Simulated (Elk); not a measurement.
# KPt (P-6m2) in Elk: single point with PBE

Aim: the single point of KPt with PBE.

Everything below comes from runs of Elk 11.2.3 (patched build). Logs are shortened: lines on timing, memory, paths and dates and some standing lists are left out, and cuts for length are marked.

## Step 1: Starting point

It takes space group P-6m2 (No. 187, hexagonal). The conventional cell has a = 3.001 Å, b = 3.001 Å, c = 5.346 Å, α = 90.00°, β = 90.00°, γ = 120.00°. Pt (site symmetry -6m2) is surrounded by 6 Pt at 3.00 Å and 6 K at 3.19 Å. Around K (site symmetry -6m2) lie 6 K at 3.00 Å and 6 Pt at 3.19 Å.

The cell comes from a database or a generator and needn't be the stable form of this composition.

## Step 2: Single point, PBE

File elk.in:

```
tasks
  0

xctype
  20

rgkmax
  8.0

gmaxvr
  14.0

lmaxapw
  9

lmaxo
  8

nrmtscf
  1.5

nempty
  8

epspot
  1e-06

epsengy
  1e-05

maxscl
  120

stype
  3

swidth
  0.001837466

tforce
  .true.

sppath
  './'

avec
  5.67077949876 0.00000000000 0.00000000000
  -2.83538974938 4.91103910515 0.00000000000
  0.00000000000 0.00000000000 10.10167839782

atoms
  2
  'Pt.in'
  1
  0.6666666667 0.3333333333 0.0000000000   0.000 0.000 0.000
  'K.in'
  1
  0.0000000000 0.0000000000 0.5000000000   0.000 0.000 0.000

ngridk
  10 10 5
```

File Pt.in:

```
 'Pt'                                       : spsymb
 'platinum'                                 : spname
  -78.0000                                  : spzn
   355605.4401                              : spmass
  0.226455E-06    2.6600    42.0382    700    : rminsp, rmt, rmaxsp, nrmt
  22                                        : nstsp
   1   0   1   2.00000  T                   : nsp, lsp, ksp, occsp, spcore
   2   0   1   2.00000  T
   2   1   1   2.00000  T
   2   1   2   4.00000  T
   3   0   1   2.00000  T
   3   1   1   2.00000  T
   3   1   2   4.00000  T
   3   2   2   4.00000  T
   3   2   3   6.00000  T
   4   0   1   2.00000  T
   4   1   1   2.00000  T
   4   1   2   4.00000  T
   4   2   2   4.00000  T
   4   2   3   6.00000  T
   4   3   3   6.00000  F
   4   3   4   8.00000  F
   5   0   1   2.00000  T
   5   1   1   2.00000  F
   5   1   2   4.00000  F
   5   2   2   4.00000  F
   5   2   3   5.00000  F
   6   0   1   1.00000  F
   1                                        : apword
    0.1500   0  F                           : apwe0, apwdm, apwve
   0                                        : nlx
   7                                        : nlorb
   0   2                                    : lorbl, lorbord
    0.1500   0  F                           : lorbe0, lorbdm, lorbve
    0.1500   1  F
   1   2                                    : lorbl, lorbord
    0.1500   0  F                           : lorbe0, lorbdm, lorbve
    0.1500   1  F
   2   2                                    : lorbl, lorbord
    0.1500   0  F                           : lorbe0, lorbdm, lorbve
    0.1500   1  F
   3   2                                    : lorbl, lorbord
    0.1500   0  F                           : lorbe0, lorbdm, lorbve
    0.1500   1  F
   3   2                                    : lorbl, lorbord
    0.1500   0  F                           : lorbe0, lorbdm, lorbve
   -2.5235   0  T
   1   2                                    : lorbl, lorbord
    0.1500   0  F                           : lorbe0, lorbdm, lorbve
   -1.9151   0  T
   2   2                                    : lorbl, lorbord
    0.1500   0  F                           : lorbe0, lorbdm, lorbve
   -0.2143   0  T
```

File K.in:

```
 'K'                                        : spsymb
 'potassium'                                : spname
  -19.0000                                  : spzn
   71271.84090                              : spmass
  0.458831E-06    2.2800    60.4167    500    : rminsp, rmt, rmaxsp, nrmt
   8                                        : nstsp
   1   0   1   2.00000  T                   : nsp, lsp, ksp, occsp, spcore
   2   0   1   2.00000  T
   2   1   1   2.00000  T
   2   1   2   4.00000  T
   3   0   1   2.00000  F
   3   1   1   2.00000  F
   3   1   2   4.00000  F
   4   0   1   1.00000  F
   1                                        : apword
    0.1500   0  F                           : apwe0, apwdm, apwve
   0                                        : nlx
  5    : nlorb
   0   2                                    : lorbl, lorbord
    0.1500   0  F                           : lorbe0, lorbdm, lorbve
    0.1500   1  F
   1   2                                    : lorbl, lorbord
    0.1500   0  F                           : lorbe0, lorbdm, lorbve
    0.1500   1  F
   0   2                                    : lorbl, lorbord
    0.1500   0  F                           : lorbe0, lorbdm, lorbve
   -1.2928   0  T
   1   2                                    : lorbl, lorbord
    0.1500   0  F                           : lorbe0, lorbdm, lorbve
   -0.6889   0  T
   2   2
    0.3000   0  F
    0.3000   1  F
```

Potentials or basis: APW+lo.

Started as:

```sh
$ OMP_NUM_THREADS=4 elk
```

INFO.OUT:

```text
┌─────────────────────────┐
│ Elk code version 11.2.3 │
└─────────────────────────┘

All units are atomic (Hartree, Bohr, etc.)

┌─────────────────────────────────────────────────┐
│ Ground-state run starting from atomic densities │
└─────────────────────────────────────────────────┘

Lattice vectors :
   5.670779499       0.000000000       0.000000000
  -2.835389749       4.911039105       0.000000000
   0.000000000       0.000000000       10.10167840

Reciprocal lattice vectors :
   1.107993232      0.6397001910      -0.000000000
   0.000000000       1.279400382       0.000000000
   0.000000000      -0.000000000      0.6219941934

Unit cell volume      :    281.3258831
Brillouin zone volume :   0.8817184209

Muffin-tin inner radius fraction :   0.1000000000E-01

Nuclei treated as point charges

Species : 1 (Pt)
 parameters loaded from : Pt.in
 name : platinum
 nuclear charge    :   -78.00000000
 electronic charge :    78.00000000
 atomic mass :    355605.4401
 muffin-tin radius :    2.660000000
 number of radial points in muffin-tin :   1049
 inner part over the whole radius :   0.9883416004E-02
 number on inner part of muffin-tin    :    759
 approximate nuclear radius :   0.1029052813E-03
 number of mesh points to nuclear radius :    411
 atomic positions (lattice), magnetic fields (Cartesian) :
  1 :   0.00000000  0.00000000  0.00000000    0.00000000  0.00000000  0.00000000

Species : 2 (K)
 parameters loaded from : K.in
 name : potassium
 nuclear charge    :   -19.00000000
 electronic charge :    19.00000000
 atomic mass :    71271.84090
 muffin-tin radius :    2.280000000
 number of radial points in muffin-tin :    749
 inner part over the whole radius :   0.9933197015E-02
 number on inner part of muffin-tin    :    531
 approximate nuclear radius :   0.6514746337E-04
 number of mesh points to nuclear radius :    254
 atomic positions (lattice), magnetic fields (Cartesian) :
  1 :   0.33333333  0.66666667  0.50000000    0.00000000  0.00000000  0.00000000

Total number of atoms per unit cell :    2
Total muffin-tin volume :    128.4846385
 ratio of muffin-tin to unit cell volume :   0.4567110466

Spin treatment :
 spin-unpolarised

Number of Bravais lattice symmetries :   24
Number of crystal symmetries         :   12
Crystal has no inversion symmetry
Complex Hermitian eigensolver will be used

[... 88 lines left out ...]
 interstitial                :    2.943605848
 muffin-tins (core leakage)
  species : 1 (Pt)
   atom 1                    :    76.58170704     (  0.3527671841E-03)
  species : 2 (K)
   atom 1                    :    17.47468712     ( -0.3915412758E-06)
 total in muffin-tins        :    94.05639415
 total calculated charge     :    96.99941181
 total charge                :    97.00000000
 error                       :   0.5881892549E-03

┌─────────────────┐
│ Loop number : 2 │
└─────────────────┘

Energies :
 Fermi                       :     0.13830974421386
 sum of occupied eigenvalues :     -11692.562957271
 electron kinetic            :      21708.841788686
 core electron kinetic       :      20857.336622621
 Coulomb                     :     -40368.007587584
 Coulomb potential           :     -32898.697109297
 nuclear-nuclear             :     -1454.1610747874
 electron-nuclear            :     -44957.969323517
 Madelung                    :     -23918.659032935
 xc potential                :     -502.70763665972
 exchange                    :     -384.81494391809
 correlation                 :     -5.5488599169930
 electron entropic           :    -0.52085751329937E-03
 total energy                :     -19049.530123590
[... 9 lines left out ...]
Charges :
 core                        :    58.00000000
 valence                     :    39.00000000
 interstitial                :    2.934837799
 muffin-tins (core leakage)
  species : 1 (Pt)
   atom 1                    :    76.59109426     (  0.3519376112E-03)
  species : 2 (K)
   atom 1                    :    17.47406794     ( -0.3916152398E-06)
 total in muffin-tins        :    94.06516220
 total calculated charge     :    96.99941239
 total charge                :    97.00000000
 error                       :   0.5876108613E-03

RMS change in Kohn-Sham potential (target) :   0.2576694343     (  0.1000000000E-05)
Absolute change in total energy (target)   :   0.2984439407     (  0.1000000000E-04)

[... 15 loops left out; their totals and residuals stand in TOTENERGY.OUT and RMSDVS.OUT ...]

┌──────────────────┐
│ Loop number : 18 │
└──────────────────┘

Energies :
 Fermi                       :     0.26906661917771
 sum of occupied eigenvalues :     -11683.143016685
 electron kinetic            :      21716.013533475
 core electron kinetic       :      20857.572897043
 Coulomb                     :     -40374.051254257
 Coulomb potential           :     -32888.235650787
 nuclear-nuclear             :     -1454.1610747874
 electron-nuclear            :     -44980.578736632
 Madelung                    :     -23929.933428864
 xc potential                :     -510.92089937391
 exchange                    :     -385.23662108217
 correlation                 :     -5.5505475547119
 electron entropic           :    -0.44447034310059E-03
 total energy                :     -19048.825333889
[... 9 lines left out ...]
Charges :
 core                        :    58.00000000
 valence                     :    39.00000000
 interstitial                :    2.657681701
 muffin-tins (core leakage)
  species : 1 (Pt)
   atom 1                    :    76.82376156     (  0.3237419018E-03)
  species : 2 (K)
   atom 1                    :    17.51855674     ( -0.3924119678E-06)
 total in muffin-tins        :    94.34231830
 total calculated charge     :    96.99943767
 total charge                :    97.00000000
 error                       :   0.5623272311E-03

RMS change in Kohn-Sham potential (target) :   0.8805766430E-08 (  0.1000000000E-05)
Absolute change in total energy (target)   :   0.3556015145E-05 (  0.1000000000E-04)

Convergence targets achieved

┌──────────────────┐
│ Loop number : 19 │
└──────────────────┘

Energies :
 Fermi                       :     0.26906662005473
 sum of occupied eigenvalues :     -11683.143016485
 electron kinetic            :      21716.013533497
 core electron kinetic       :      20857.572897100
 Coulomb                     :     -40374.051254092
 Coulomb potential           :     -32888.235650869
 nuclear-nuclear             :     -1454.1610747874
 electron-nuclear            :     -44980.578736206
 Madelung                    :     -23929.933428658
 xc potential                :     -510.92089911274
 exchange                    :     -385.23662107609
 correlation                 :     -5.5505475546533
 electron entropic           :    -0.44447034028403E-03
 total energy                :     -19048.825333696
[... 9 lines left out ...]
Charges :
 core                        :    58.00000000
 valence                     :    39.00000000
 interstitial                :    2.657681705
 muffin-tins (core leakage)
  species : 1 (Pt)
   atom 1                    :    76.82376156     (  0.3237419001E-03)
  species : 2 (K)
   atom 1                    :    17.51855674     ( -0.3924114402E-06)
 total in muffin-tins        :    94.34231830
 total calculated charge     :    96.99943767
 total charge                :    97.00000000
 error                       :   0.5623272314E-03

┌──────────────────────────────┐
│ Self-consistent loop stopped │
└──────────────────────────────┘

Warning : core states of species 1 leak from the muffin-tin :   0.3237419001E-03

Wrote STATE.OUT

Warning : forces can be off the total's slope at a low rgkmax or by a GGA

Forces :
 species :    1 (Pt)
  atom :    1
   Hellmann-Feynman          :     0.00000000   -0.00000000    0.00000000
   IBS                       :    -0.00000000    0.00000000    0.00000000
   total force               :     0.00000000   -0.00000000    0.00000000
   total magnitude           :     0.00000000
 species :    2 (K)
  atom :    1
   Hellmann-Feynman          :     0.00000000   -0.00000000    0.00000000
   IBS                       :    -0.00000000    0.00000000    0.00000000
   total force               :    -0.00000000    0.00000000    0.00000000
   total magnitude           :     0.00000000
```

It took 39 s on 4 threads of Arm Neoverse N1, shared host; peak memory 0.13 GiB.

Results:

| Item | Value |
| --- | --- |
| Free energy | -518344.9437 eV |
| Band gap on the k mesh | none (metal or under the smearing width) |
| Density of states at the Fermi level | 1.59 states/eV per cell |

Caveat: with lmaxo under 10 this program's forces and energies of distorted or low-symmetry cells aren't converged; some core charge leaks from the spheres.
